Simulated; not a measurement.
# C: relaxing cell and atoms, phonons and elastic constants, part 2 of 2

The task, for C: 3 runs in a chain (relaxing cell and atoms, phonons and elastic constants).

DFT r2SCAN, scalar-relativistic, plane waves, PAW. Earlier steps stand in the parts before.

**4. Elastic constants**

It takes the final geometry of step 2.

input.yaml

```yaml
crystal:
  lattice:
    - [0.0, 1.7801423675, 1.7801423675]
    - [1.7801423675, 0.0, 1.7801423675]
    - [1.7801423675, 1.7801423675, 0.0]
  atoms:
    - { symbol: C, position: [0.0, 0.0, 0.0] }
    - { symbol: C, position: [0.25, 0.25, 0.25] }
scf:
  occupations: { method: fixed }
output:
  stress: true
hamiltonian:
  xc: r2scan
kpoints:
  mp_grid: { grid: [10, 10, 10] }
elastic:
  mode: relaxed_ion
  stencil: two_point
```

Launch:

```console
$ dft run input.yaml --threads 2 --pin off --max-ram 6144MiB --backend cpu --events-out ev --progress --plain --runs-dir out
```

The program printed:

```text
Engine: dft, x86_64-unknown-linux-gnu
Pseudopotentials: kind: paw
Pseudopotential: C, paw, valence charge 4, recommended cutoff 500 eV (meta_gga), C.paw
Functional definition: r2SCAN
  parameter k0 = 0.174
  parameter k1 = 0.065
  parameter a1 = 4.9479
  exchange = r2scan_x(k0 = k0, k1 = k1, a1 = a1)
  correlation = r2scan_c
Crystal: 2 atoms, lattice volume = 11.282 Å³
Basis set: ecut = 500 eV, 283 PW (Γ), exchange–correlation on 80×80×80 points (64 copies of the dense FFT grid, shifted against one another)
Bands: 8, of which v1, the nominal top of the filled ones, is band 4 counted from 1 (3 counted from 0)
Symmetry: 48 space group operations
Space group: Fd-3m (ITA 227), of the structure as read, at distance tolerance 2.2e-5 Å
k-points: 47 of 1000
Non-local potential: C, projectors of the file, l = 0: 2, l = 1: 2, l = 2: 1
PAW form: soft (Blöchl's): semilocal exchange-correlation on the pseudo side does not see the compensation charge
PAW frozen core: C, regenerated for the run's functional (the file was generated under x = pbe(κ = 0.804, μ = 0.2195149727645171), c = pbe(β = 0.06672455060314922))
PAW one-centre angular grid: C, 302 points (default); XC on 239 of its mesh's 2573 points in the sphere
Initial density: superposition of atomic densities (neutral atoms: chi_scale 0, normalization atom), corrected by the library's trained network
Initial wavefunctions: pseudopotential atomic-orbital guess
Functional: x = r2scan, c = r2scan; τ floored in thin density (d = 2e-4 eV/Å³)
SCF iter   1: F=—  HF=-503.055144 eV  |F-HF|=—  |Δ(HF+E_count)|=         —  Δρ=8.87e-3  dr2=2.39e-3  dr2_τ=3.87e-1  ethr=1.77e-3  ⟨swp⟩=4.0  Hψ=2264  notcnv=0  defer=67
preconditioner: auto → none  [insulator: Δε(μ)=4.344 eV  Ē_g=20.867 eV  n_scr=0 (ndim 8)  ℏωp=31.3 eV  f_vac=0.000  ε∞_Penn≈3.2]
SCF iter   2: F=—  HF=-503.111395 eV  |F-HF|=—  |Δ(HF+E_count)|=   5.63e-2  Δρ=5.57e-3  dr2=9.68e-4  dr2_τ=5.84e-5  ethr=2.99e-5  ⟨swp⟩=2.7  Hψ=1082  notcnv=0  defer=88
SCF iter   3: F=—  HF=-503.111422 eV  |F-HF|=—  |Δ(HF+E_count)|=   2.70e-5  Δρ=1.84e-3  dr2=1.15e-4  dr2_τ=1.63e-5  ethr=1.21e-5  ⟨swp⟩=3.0  Hψ=633  notcnv=0  defer=91
SCF iter   4: F=—  HF=-503.111454 eV  |F-HF|=—  |Δ(HF+E_count)|=   3.26e-5  Δρ=3.71e-4  dr2=4.63e-6  dr2_τ=3.07e-7  ethr=1.43e-6  ⟨swp⟩=1.6  Hψ=463  notcnv=0  defer=8
SCF iter   5: F=—  HF=-503.111455 eV  |F-HF|=—  |Δ(HF+E_count)|=   5.67e-7  Δρ=9.07e-5  dr2=2.80e-7  dr2_τ=3.07e-8  ethr=5.78e-8  ⟨swp⟩=1.4  Hψ=424  notcnv=0
SCF iter   6: F=—  HF=-503.111455 eV  |F-HF|=—  |Δ(HF+E_count)|=   4.22e-7  Δρ=5.77e-6  dr2=1.09e-9  dr2_τ=1.63e-10  ethr=3.50e-9  ⟨swp⟩=2.2  Hψ=559  notcnv=0
SCF iter   7: F=—  HF=-503.111455 eV  |F-HF|=—  |Δ(HF+E_count)|=  9.70e-10  Δρ=3.41e-7  dr2=3.66e-12  dr2_τ=4.61e-13  ethr=1.37e-11  ⟨swp⟩=2.6  Hψ=567  notcnv=0
SCF iter   8: F=—  HF=-503.111455 eV  |F-HF|=—  |Δ(HF+E_count)|=  3.75e-12  Δρ=5.97e-8  dr2=1.24e-13  dr2_τ=2.65e-14  ethr=4.57e-14 (applied; sched 1.00e-12)  ⟨swp⟩=2.3  Hψ=565  notcnv=0
SCF iter   9: F=-503.111455 eV  HF=-503.111455 eV  |F-HF|=1.14e-13  |Δ(HF+E_count)|=  1.14e-13  Δρ=3.19e-9  dr2=3.55e-16  dr2_τ=6.95e-17  ethr=1.00e-12  ⟨swp⟩=5.0  Hψ=1715  notcnv=0
SCF 1 converged in 9 iterations: F = -503.111455 eV  dr2 = 3.55e-16
Initial density: handed on by an earlier stage of this run
Initial wavefunctions: those handed on with the density
iter 1 solved again at ethr=1.00e-12 eV; its pass at ethr=3.10e-3 eV (dr2=1.26e-15 eV) is discarded
SCF iter   1: F=—  HF=-503.111455 eV  |F-HF|=—  |Δ(HF+E_count)|=         —  Δρ=3.18e-9  dr2=3.57e-16  dr2_τ=7.08e-17  ethr=1.00e-12  ⟨swp⟩=1.0  Hψ=2529  notcnv=0
preconditioner: auto → none  [insulator: Δε(μ)=4.407 eV  Ē_g=20.830 eV  n_scr=0 (ndim 8)  ℏωp=31.3 eV  f_vac=0.000  ε∞_Penn≈3.3]
SCF iter   2: F=-503.111455 eV  HF=-503.111455 eV  |F-HF|=0.00e0  |Δ(HF+E_count)|=  2.27e-13  Δρ=1.55e-9  dr2=7.99e-17  dr2_τ=6.70e-18  ethr=1.00e-12  ⟨swp⟩=4.0  Hψ=1090  notcnv=0
SCF 2 converged in 2 iterations: F = -503.111455 eV  dr2 = 7.99e-17
Crystal: 2 atoms, lattice volume = 11.260 Å³
Symmetry: 16 space group operations
k-points: 102 of 1000
iter 1 solved again at ethr=3.05e-7 eV; its pass at ethr=3.10e-3 eV (dr2=2.44e-5 eV) is discarded
SCF iter   1: F=—  HF=-503.111275 eV  |F-HF|=—  |Δ(HF+E_count)|=         —  Δρ=5.11e-4  dr2=2.37e-5  dr2_τ=2.68e-5  ethr=3.05e-7  ⟨swp⟩=2.1  Hψ=5735  notcnv=0  defer=170
preconditioner: auto → none  [insulator: Δε(μ)=4.358 eV  Ē_g=20.861 eV  n_scr=0 (ndim 8)  ℏωp=31.3 eV  f_vac=0.000  ε∞_Penn≈3.3]
SCF iter   2: F=—  HF=-503.111293 eV  |F-HF|=—  |Δ(HF+E_count)|=   1.82e-5  Δρ=2.22e-4  dr2=4.36e-6  dr2_τ=1.57e-7  ethr=2.96e-7  ⟨swp⟩=2.0  Hψ=1173  notcnv=0  defer=77
SCF iter   3: F=—  HF=-503.111293 eV  |F-HF|=—  |Δ(HF+E_count)|=   4.10e-7  Δρ=1.88e-5  dr2=1.51e-8  dr2_τ=1.84e-9  ethr=5.45e-8  ⟨swp⟩=2.0  Hψ=1229  notcnv=0
SCF iter   4: F=—  HF=-503.111293 eV  |F-HF|=—  |Δ(HF+E_count)|=   2.13e-7  Δρ=4.27e-6  dr2=8.75e-10  dr2_τ=9.94e-11  ethr=1.89e-10  ⟨swp⟩=2.7  Hψ=1243  notcnv=0
SCF iter   5: F=—  HF=-503.111293 eV  |F-HF|=—  |Δ(HF+E_count)|=  8.60e-10  Δρ=3.44e-7  dr2=5.32e-12  dr2_τ=4.56e-13  ethr=1.09e-11  ⟨swp⟩=2.4  Hψ=1202  notcnv=0
SCF iter   6: F=—  HF=-503.111293 eV  |F-HF|=—  |Δ(HF+E_count)|=  5.57e-12  Δρ=3.84e-8  dr2=1.00e-13  dr2_τ=6.90e-15  ethr=6.65e-14 (applied; sched 1.00e-12)  ⟨swp⟩=2.7  Hψ=1236  notcnv=0
SCF iter   7: F=-503.111293 eV  HF=-503.111293 eV  |F-HF|=3.41e-13  |Δ(HF+E_count)|=  2.27e-13  Δρ=6.23e-9  dr2=2.46e-15  dr2_τ=2.14e-16  ethr=1.00e-12  ⟨swp⟩=3.9  Hψ=2273  notcnv=0
SCF 3 converged in 7 iterations: F = -503.111293 eV  dr2 = 2.46e-15
Crystal: 2 atoms, lattice volume = 11.305 Å³
iter 1 solved again at ethr=7.01e-12 eV; its pass at ethr=3.10e-3 eV (dr2=5.61e-10 eV) is discarded
SCF iter   1: F=—  HF=-503.111295 eV  |F-HF|=—  |Δ(HF+E_count)|=         —  Δρ=4.93e-6  dr2=5.38e-10  dr2_τ=9.87e-10  ethr=7.01e-12  ⟨swp⟩=2.4  Hψ=5872  notcnv=0  defer=107
preconditioner: auto → none  [insulator: Δε(μ)=4.375 eV  Ē_g=20.799 eV  n_scr=0 (ndim 8)  ℏωp=31.2 eV  f_vac=0.000  ε∞_Penn≈3.3]
SCF iter   2: F=—  HF=-503.111295 eV  |F-HF|=—  |Δ(HF+E_count)|=   1.86e-9  Δρ=2.48e-6  dr2=1.20e-10  dr2_τ=4.72e-11  ethr=6.73e-12  ⟨swp⟩=2.2  Hψ=1222  notcnv=0  defer=107
SCF iter   3: F=—  HF=-503.111295 eV  |F-HF|=—  |Δ(HF+E_count)|=  3.32e-10  Δρ=2.19e-7  dr2=2.20e-12  dr2_τ=2.61e-13  ethr=1.51e-12  ⟨swp⟩=2.0  Hψ=1224  notcnv=0  defer=107
SCF iter   4: F=—  HF=-503.111295 eV  |F-HF|=—  |Δ(HF+E_count)|=  8.53e-13  Δρ=5.23e-8  dr2=1.77e-13  dr2_τ=1.72e-14  ethr=2.75e-14 (applied; sched 1.00e-12)  ⟨swp⟩=2.6  Hψ=1254  notcnv=0  defer=107
SCF iter   5: F=-503.111295 eV  HF=-503.111295 eV  |F-HF|=0.00e0  |Δ(HF+E_count)|=  1.14e-13  Δρ=1.36e-8  dr2=1.55e-14  dr2_τ=7.85e-16  ethr=1.00e-12  ⟨swp⟩=4.0  Hψ=2420  notcnv=0
SCF 4 converged in 5 iterations: F = -503.111295 eV  dr2 = 1.55e-14
Symmetry: 8 space group operations
k-points: 171 of 1000
Initial wavefunctions: pseudopotential atomic-orbital guess (no wavefunctions were taken with the density)
iter 1 solved again at ethr=1.45e-6 eV; its pass at ethr=3.10e-3 eV (dr2=1.16e-4 eV) is discarded
SCF iter   1: F=—  HF=-503.111416 eV  |F-HF|=—  |Δ(HF+E_count)|=         —  Δρ=1.20e-3  dr2=1.15e-4  dr2_τ=9.19e-6  ethr=1.45e-6  ⟨swp⟩=1.8  Hψ=11437  notcnv=0  defer=278
preconditioner: auto → none  [insulator: Δε(μ)=4.400 eV  Ē_g=20.830 eV  n_scr=0 (ndim 8)  ℏωp=31.3 eV  f_vac=0.000  ε∞_Penn≈3.3]
SCF iter   2: F=—  HF=-503.111374 eV  |F-HF|=—  |Δ(HF+E_count)|=   4.26e-5  Δρ=4.93e-4  dr2=1.75e-5  dr2_τ=9.01e-8  ethr=1.44e-6  ⟨swp⟩=1.4  Hψ=1552  notcnv=0  defer=171
SCF iter   3: F=—  HF=-503.111367 eV  |F-HF|=—  |Δ(HF+E_count)|=   6.60e-6  Δρ=4.56e-5  dr2=1.16e-7  dr2_τ=2.84e-9  ethr=2.18e-7  ⟨swp⟩=2.1  Hψ=1982  notcnv=0
SCF iter   4: F=—  HF=-503.111369 eV  |F-HF|=—  |Δ(HF+E_count)|=   1.26e-6  Δρ=2.10e-6  dr2=3.91e-10  dr2_τ=6.28e-11  ethr=1.46e-9  ⟨swp⟩=1.0  Hψ=1374  notcnv=0
SCF iter   5: F=—  HF=-503.111369 eV  |F-HF|=—  |Δ(HF+E_count)|=  1.09e-11  Δρ=5.71e-7  dr2=1.78e-11  dr2_τ=8.89e-13  ethr=4.88e-12  ⟨swp⟩=2.4  Hψ=2003  notcnv=0
SCF iter   6: F=—  HF=-503.111369 eV  |F-HF|=—  |Δ(HF+E_count)|=  1.11e-11  Δρ=5.13e-8  dr2=1.40e-13  dr2_τ=6.52e-14  ethr=2.22e-13 (applied; sched 1.00e-12)  ⟨swp⟩=2.3  Hψ=2061  notcnv=0
SCF iter   7: F=-503.111369 eV  HF=-503.111369 eV  |F-HF|=2.27e-13  |Δ(HF+E_count)|=  1.71e-13  Δρ=7.51e-9  dr2=2.42e-15  dr2_τ=1.28e-15  ethr=1.00e-12  ⟨swp⟩=4.0  Hψ=3937  notcnv=0
SCF 5 converged in 7 iterations: F = -503.111369 eV  dr2 = 2.42e-15
relax step   1: F+E_penalty+E_count = -503.11136857 eV  Δ(F+E_penalty+E_count) = +0.000e0 eV  max|allowed force component| = 4.384e-3 eV/Å  Δτ_max = 0.0000 Å  (7 SCF iters, accepted)
iter 1 solved again at ethr=8.75e-11 eV; its pass at ethr=3.10e-3 eV (dr2=7.00e-9 eV) is discarded
SCF iter   1: F=—  HF=-503.111369 eV  |F-HF|=—  |Δ(HF+E_count)|=         —  Δρ=1.04e-5  dr2=5.80e-9  dr2_τ=1.77e-8  ethr=8.75e-11  ⟨swp⟩=2.0  Hψ=9738  notcnv=0
preconditioner: auto → none  [insulator: Δε(μ)=4.405 eV  Ē_g=20.830 eV  n_scr=0 (ndim 8)  ℏωp=31.3 eV  f_vac=0.000  ε∞_Penn≈3.3]
SCF iter   2: F=—  HF=-503.111369 eV  |F-HF|=—  |Δ(HF+E_count)|=   1.66e-9  Δρ=4.62e-6  dr2=9.56e-10  dr2_τ=1.65e-11  ethr=7.25e-11  ⟨swp⟩=2.0  Hψ=1886  notcnv=0
SCF iter   3: F=—  HF=-503.111369 eV  |F-HF|=—  |Δ(HF+E_count)|=  1.30e-10  Δρ=5.25e-7  dr2=9.61e-12  dr2_τ=1.00e-12  ethr=1.20e-11  ⟨swp⟩=2.0  Hψ=2008  notcnv=0
SCF iter   4: F=—  HF=-503.111369 eV  |F-HF|=—  |Δ(HF+E_count)|=  8.87e-12  Δρ=6.88e-8  dr2=1.60e-13  dr2_τ=3.41e-14  ethr=1.20e-13 (applied; sched 1.00e-12)  ⟨swp⟩=2.1  Hψ=1981  notcnv=0
SCF iter   5: F=-503.111369 eV  HF=-503.111369 eV  |F-HF|=5.68e-14  |Δ(HF+E_count)|=    0.00e0  Δρ=1.11e-8  dr2=4.58e-15  dr2_τ=5.80e-16  ethr=1.00e-12  ⟨swp⟩=4.0  Hψ=3969  notcnv=0
SCF 6 converged in 5 iterations: F = -503.111369 eV  dr2 = 4.58e-15
relax step   2: F+E_penalty+E_count = -503.11136876 eV  Δ(F+E_penalty+E_count) = -1.903e-7 eV  max|allowed force component| = 2.117e-3 eV/Å  Δτ_max = 0.0000 Å  (5 SCF iters, accepted)
SCF iter   1: F=—  HF=-503.111369 eV  |F-HF|=—  |Δ(HF+E_count)|=         —  Δρ=9.60e-6  dr2=4.97e-9  dr2_τ=1.53e-8  ethr=6.33e-10  ⟨swp⟩=4.3  Hψ=8624  notcnv=0
SCF iter   2: F=—  HF=-503.111369 eV  |F-HF|=—  |Δ(HF+E_count)|=   1.50e-9  Δρ=4.37e-6  dr2=8.60e-10  dr2_τ=1.51e-11  ethr=6.21e-11  ⟨swp⟩=1.0  Hψ=2736  notcnv=0
SCF iter   3: F=—  HF=-503.111369 eV  |F-HF|=—  |Δ(HF+E_count)|=  1.09e-10  Δρ=4.44e-7  dr2=7.58e-12  dr2_τ=8.96e-13  ethr=1.07e-11  ⟨swp⟩=2.1  Hψ=1994  notcnv=0
SCF iter   4: F=—  HF=-503.111369 eV  |F-HF|=—  |Δ(HF+E_count)|=  6.14e-12  Δρ=8.03e-8  dr2=2.18e-13  dr2_τ=6.08e-14  ethr=9.48e-14 (applied; sched 1.00e-12)  ⟨swp⟩=2.1  Hψ=2043  notcnv=0
SCF iter   5: F=-503.111369 eV  HF=-503.111369 eV  |F-HF|=0.00e0  |Δ(HF+E_count)|=  3.41e-13  Δρ=1.09e-8  dr2=4.40e-15  dr2_τ=7.51e-16  ethr=1.00e-12  ⟨swp⟩=4.0  Hψ=3995  notcnv=0
SCF 7 converged in 5 iterations: F = -503.111369 eV  dr2 = 4.40e-15
relax step   3: F+E_penalty+E_count = -503.11136882 eV  Δ(F+E_penalty+E_count) = -5.789e-8 eV  max|allowed force component| = 5.003e-8 eV/Å  Δτ_max = 0.0000 Å  (5 SCF iters, accepted)
iter 1 solved again at ethr=1.00e-12 eV; its pass at ethr=3.10e-3 eV (dr2=4.67e-15 eV) is discarded
SCF iter   1: F=—  HF=-503.111369 eV  |F-HF|=—  |Δ(HF+E_count)|=         —  Δρ=1.09e-8  dr2=4.42e-15  dr2_τ=7.49e-16  ethr=1.00e-12  ⟨swp⟩=1.1  Hψ=9235  notcnv=0
SCF iter   2: F=-503.111369 eV  HF=-503.111369 eV  |F-HF|=1.14e-13  |Δ(HF+E_count)|=  4.55e-13  Δρ=5.63e-9  dr2=1.16e-15  dr2_τ=3.34e-17  ethr=1.00e-12  ⟨swp⟩=4.0  Hψ=3983  notcnv=0
SCF 8 converged in 2 iterations: F = -503.111369 eV  dr2 = 1.16e-15
iter 1 solved again at ethr=1.44e-6 eV; its pass at ethr=3.10e-3 eV (dr2=1.16e-4 eV) is discarded
SCF iter   1: F=—  HF=-503.111417 eV  |F-HF|=—  |Δ(HF+E_count)|=         —  Δρ=1.20e-3  dr2=1.15e-4  dr2_τ=9.19e-6  ethr=1.44e-6  ⟨swp⟩=1.8  Hψ=11443  notcnv=0  defer=279
SCF iter   2: F=—  HF=-503.111375 eV  |F-HF|=—  |Δ(HF+E_count)|=   4.22e-5  Δρ=4.93e-4  dr2=1.75e-5  dr2_τ=9.01e-8  ethr=1.44e-6  ⟨swp⟩=1.4  Hψ=1555  notcnv=0  defer=180
SCF iter   3: F=—  HF=-503.111369 eV  |F-HF|=—  |Δ(HF+E_count)|=   6.52e-6  Δρ=4.56e-5  dr2=1.16e-7  dr2_τ=2.79e-9  ethr=2.18e-7  ⟨swp⟩=2.1  Hψ=1982  notcnv=0
SCF iter   4: F=—  HF=-503.111369 eV  |F-HF|=—  |Δ(HF+E_count)|=   8.64e-8  Δρ=2.06e-6  dr2=3.68e-10  dr2_τ=6.25e-11  ethr=1.45e-9  ⟨swp⟩=1.0  Hψ=1374  notcnv=0
SCF iter   5: F=—  HF=-503.111369 eV  |F-HF|=—  |Δ(HF+E_count)|=  2.64e-11  Δρ=5.74e-7  dr2=1.78e-11  dr2_τ=9.14e-13  ethr=4.60e-12  ⟨swp⟩=2.4  Hψ=2014  notcnv=0
SCF iter   6: F=—  HF=-503.111369 eV  |F-HF|=—  |Δ(HF+E_count)|=  1.10e-11  Δρ=5.04e-8  dr2=1.35e-13  dr2_τ=6.72e-14  ethr=2.23e-13 (applied; sched 1.00e-12)  ⟨swp⟩=2.3  Hψ=2061  notcnv=0
SCF iter   7: F=-503.111369 eV  HF=-503.111369 eV  |F-HF|=5.68e-14  |Δ(HF+E_count)|=    0.00e0  Δρ=7.41e-9  dr2=2.32e-15  dr2_τ=1.28e-15  ethr=1.00e-12  ⟨swp⟩=4.0  Hψ=3917  notcnv=0
SCF 9 converged in 7 iterations: F = -503.111369 eV  dr2 = 2.32e-15
relax step   1: F+E_penalty+E_count = -503.11136857 eV  Δ(F+E_penalty+E_count) = +0.000e0 eV  max|allowed force component| = 4.384e-3 eV/Å  Δτ_max = 0.0000 Å  (7 SCF iters, accepted)
iter 1 solved again at ethr=3.28e-10 eV; its pass at ethr=3.10e-3 eV (dr2=2.62e-8 eV) is discarded
SCF iter   1: F=—  HF=-503.111369 eV  |F-HF|=—  |Δ(HF+E_count)|=         —  Δρ=2.00e-5  dr2=2.17e-8  dr2_τ=6.61e-8  ethr=3.28e-10  ⟨swp⟩=2.0  Hψ=9739  notcnv=0
SCF iter   2: F=—  HF=-503.111369 eV  |F-HF|=—  |Δ(HF+E_count)|=   6.20e-9  Δρ=8.94e-6  dr2=3.58e-9  dr2_τ=6.17e-11  ethr=2.71e-10  ⟨swp⟩=2.0  Hψ=1887  notcnv=0
SCF iter   3: F=—  HF=-503.111369 eV  |F-HF|=—  |Δ(HF+E_count)|=  4.82e-10  Δρ=1.02e-6  dr2=3.60e-11  dr2_τ=3.76e-12  ethr=4.47e-11  ⟨swp⟩=2.0  Hψ=2015  notcnv=0
SCF iter   4: F=—  HF=-503.111369 eV  |F-HF|=—  |Δ(HF+E_count)|=  3.29e-11  Δρ=1.32e-7  dr2=5.94e-13  dr2_τ=1.26e-13  ethr=4.50e-13 (applied; sched 1.00e-12)  ⟨swp⟩=2.1  Hψ=1981  notcnv=0
SCF iter   5: F=-503.111369 eV  HF=-503.111369 eV  |F-HF|=1.14e-13  |Δ(HF+E_count)|=  7.96e-13  Δρ=2.15e-8  dr2=1.71e-14  dr2_τ=2.17e-15  ethr=1.00e-12  ⟨swp⟩=4.3  Hψ=4155  notcnv=0
SCF 10 converged in 5 iterations: F = -503.111369 eV  dr2 = 1.71e-14
relax step   2: F+E_penalty+E_count = -503.11136882 eV  Δ(F+E_penalty+E_count) = -2.482e-7 eV  max|allowed force component| = 5.380e-8 eV/Å  Δτ_max = 0.0001 Å  (5 SCF iters, accepted)
iter 1 solved again at ethr=1.00e-12 eV; its pass at ethr=3.10e-3 eV (dr2=1.85e-14 eV) is discarded
SCF iter   1: F=—  HF=-503.111369 eV  |F-HF|=—  |Δ(HF+E_count)|=         —  Δρ=2.15e-8  dr2=1.70e-14  dr2_τ=2.17e-15  ethr=1.00e-12  ⟨swp⟩=1.1  Hψ=9222  notcnv=0
SCF iter   2: F=-503.111369 eV  HF=-503.111369 eV  |F-HF|=3.98e-13  |Δ(HF+E_count)|=  5.68e-14  Δρ=1.12e-8  dr2=4.55e-15  dr2_τ=1.25e-16  ethr=1.00e-12  ⟨swp⟩=4.0  Hψ=3988  notcnv=0
SCF 11 converged in 2 iterations: F = -503.111369 eV  dr2 = 4.55e-15
SCF converged after 2 iterations
Free energy (F): -503.111455 eV
Harris-Foulkes:  -503.111455 eV  (|F-HF|=0.00e0)
Internal energy: -503.111455 eV  (E = F + TS)
E sigma→0 (E₀):  -503.111455 eV
Fermi energy:    13.386908 eV
--- Per-component energies (eV) ---
  E_band       = 30.778756
  E_kinetic    = 184.519963
  E_local      = -120.752801  (includes V_loc(G=0)·N_el)
  E_nonlocal   = 52.586734
  E_hartree    = 26.605943
  E_xc         = -95.961486
  E_vxc        = -132.608637  (∫ρ·V_xc dr)
  E_paw        = -201.468007  (= ΣΔE_a)
  E_vpaw       = -13.175524  (= ΣTr[D̂ρ^β])
  E_aug_tail   = 0.000008  (compensation charges beyond the density's cutoff)
  E_vtau       = 6.997126  (kinetic-family band-sum trace: ∫τ·v_τ [+ j·A + Jᵃ·Aᵃ] dr)
  E_ewald      = -348.592263
  E_core_change = -0.049547  (= ΣΔE_core)
  E_smearing   = -0.000000  (= −TS)
  E_closure    = 0.000000  (closes the sum)
  Σ components = -503.111455   (vs F -503.111455, Δ=0.00e0)
--- Forces (eV/Å), atoms counted from 1 ---
  atom   1  C      0.00000000     0.00000000    -0.00000000
  atom   2  C      0.00000000    -0.00000000     0.00000000
  max |Σ_I F_I| component: 7.40e-17 eV/Å
--- Stress (GPa, compression-positive) ---
        0.003306       0.000000      -0.000000
        0.000000       0.003306       0.000000
       -0.000000      -0.000000       0.003306
  P = ⅓ Tr σ = 0.0033 GPa (0.033 kbar)
--- Band table (eV; the first three rows and the last of 47) ---
  k-point 0: bands = ["-9.3611", "13.3869", "13.3869", "13.3869", "19.2824", "19.2824", "19.2824", "27.2901"]
  k-point 1: bands = ["-9.0711", "11.5906", "12.9099", "12.9099", "19.9099", "19.9099", "20.2904", "27.5819"]
  k-point 2: bands = ["-8.2067", "8.1812", "11.9757", "11.9757", "21.1174", "21.1174", "21.5351", "28.3914"]
  k-point 46: bands = ["0.4628", "0.4628", "4.8418", "4.8418", "23.3180", "23.3180", "27.6878", "27.6878"]
--- Elastic constants: 2 strain directions × 2 members + reference (group order 48) ---
  dense FFT box of the reference and of every strained cell: 20×20×20
  strains applied: 11, 23; error gains: componentwise 1.00 (the most a stress slope's error grows in a printed constant), spectral 1.73 (1 for all six strains in a standard setting)
  C = ∂σ_k/∂η_j (tension-positive GPa; Voigt order 11 22 33 23 13 12):
      1111.710    120.232    120.232     -0.000      0.000      0.000
       120.232   1111.710    120.232      0.000      0.000      0.000
       120.232    120.232   1111.710      0.000     -0.000      0.000
        -0.000      0.000      0.000    586.844      0.000     -0.000
         0.000     -0.000     -0.000     -0.000    586.844      0.000
         0.000     -0.000     -0.000     -0.000     -0.000    586.844
  reference stress σ⁰ (GPa):     -0.003     -0.003     -0.003      0.000      0.000      0.000
  C* (energy form; C + prestress term) asymmetry max|C*_kj − C*_jk| = 2.842e-14 GPa — a small one proves nothing (zero by symmetry where the batch's group is 432, −43m or m−3m); a large one is finite-difference/SCF noise where every solve meets its electron count
  moduli (Voigt/Reuss/Hill, GPa): K = 450.72/450.72/450.72   G = 550.40/546.66/548.53   E = 1170.68   ν = 0.067
  mechanically stable: yes (min eigenvalue of sym C = 586.84 GPa)
  strain η (Voigt 11):  stress-route row diagonal C_11 = 1111.71 GPa, energy-path curvature d²(F+E_count+ΔE)/dδ²/Ω₀ = 1111.79 GPa
         δ    σ_11 (GPa)             F (eV)   n_scf  n_hpsi   n_pw
    -2.000e-3      -2.2341        -503.1112927       7   15269    302   relax 0 steps, max|allowed force component| 2.08e-16 eV/Å
     2.000e-3       2.2128        -503.1112949       5   13168    302   relax 0 steps, max|allowed force component| 2.22e-16 eV/Å
  strain η (Voigt 23):  stress-route row diagonal C_44 = 586.84 GPa, energy-path curvature d²(F+E_count+ΔE)/dδ²/Ω₀ = 586.66 GPa
         δ    σ_23 (GPa)             F (eV)   n_scf  n_hpsi   n_pw
    -2.000e-3      -1.1737        -503.1113688       2   15166    302   relax 3 steps, max|allowed force component| 5.00e-8 eV/Å
     2.000e-3       1.1737        -503.1113688       2   15196    302   relax 2 steps, max|allowed force component| 5.38e-8 eV/Å
```

Run time: 6.2 s. Hardware: 2 threads of Intel Xeon at 2.30GHz, shared host; peak memory 0.38 GiB.

What follows for a polycrystal (Hill averages; density 3.536 g/cm³):

| quantity | value |
| --- | --- |
| bulk modulus B | 450.7 GPa |
| shear modulus G | 548.5 GPa |
| B/G | 0.82 |
| universal anisotropy index | 0.03 |
| sound speeds v_l, v_t | 18285, 12456 m/s |
| Debye temperature Θ | 2271 K |

Young's modulus by Cartesian direction:

| direction | E (GPa) |
| --- | --- |
| (1, 0, 0) | 1088 |
| (0, 1, 0) | 1088 |
| (0, 0, 1) | 1088 |
| (1, 1, 0) | 1190 |
| (1, 0, 1) | 1190 |
| (0, 1, 1) | 1190 |
| (1, 1, 1) | 1228 |

**5. Results**

The summary covers parts 1 to 2.

| step | volume (Å³/atom) | pressure (GPa) | energy (eV) | gap on the mesh (eV) | time |
| --- | --- | --- | --- | --- | --- |
| 2 | 5.64 | 0.0 | -503.111 | 4.41 | 1.7 s |

| quantity | value |
| --- | --- |
| relaxed cell, step 2 (conventional) | a = 3.560 Å, b = 3.560 Å, c = 3.560 Å, α = 90.00°, β = 90.00°, γ = 90.00° |
| optical modes at Γ | 1324 cm⁻¹ |
| ε∞, principal values | 5.78 |
| ε0 with the ions free | 5.8 |
| mean Born charges | C +0.00 e |
| C11, C12, C44 (relaxed-ion) | 1112, 120, 587 GPa |
| B, G, E (Hill) (relaxed-ion) | 451, 549, 1171 GPa |
| Poisson ratio (relaxed-ion) | 0.07 |
| Debye temperature | 2271 K |

In words: All optical modes at Γ are real, so no distortion that keeps the cell lowers the energy to second order; that says nothing of other wave vectors. The ions give 0 % of the static dielectric constant. Measured lines, each beside the nearest calculated frequency (matched by position alone): 1331 measured, 1324 calculated cm⁻¹; the first is 1330.6 cm⁻¹ (300 K; “Orientation Dependence of Cathodoluminescence and Photoluminescence Spectroscopy of Defects in Chemical-Vapor-Deposited Diamond Microcrystal”, 2020, pmc:7730111). The tensor is positive definite (least eigenvalue 587 GPa), so the crystal resists every homogeneous strain. By Pugh's rule of thumb B/G = 0.82 (under 1.75) points to a brittle solid; the elastic response is close to isotropic. A measured bulk modulus of C is 444.8 GPa (quoted in “Equation of state of cubic boron nitride at high pressures and temperatures”, 2007, arxiv:cond-mat/0702656); the calculated 451 GPa misses it by +1.3 %. 3 values of this kind are on record (442 to 444.8 GPa); this one was drawn at random among those near their median, those with a stated uncertainty first. The run is for a static lattice at zero temperature. A measured lattice constant a of C is 3.567 Å (powder; quoted in “Characterization of the Materials Synthesized by High Pressure-High Temperature Treatment of a Polymer Derived t-BC2N Ceramic”, 2011, pmc:5448883); the calculated 3.560 Å misses it by -0.2 %. That is the cell relaxed with r2SCAN, without thermal expansion or zero-point motion.

The gaps are Kohn-Sham values of a semilocal functional, not quasiparticle or optical gaps. Such gaps usually fall short of the measured ones.
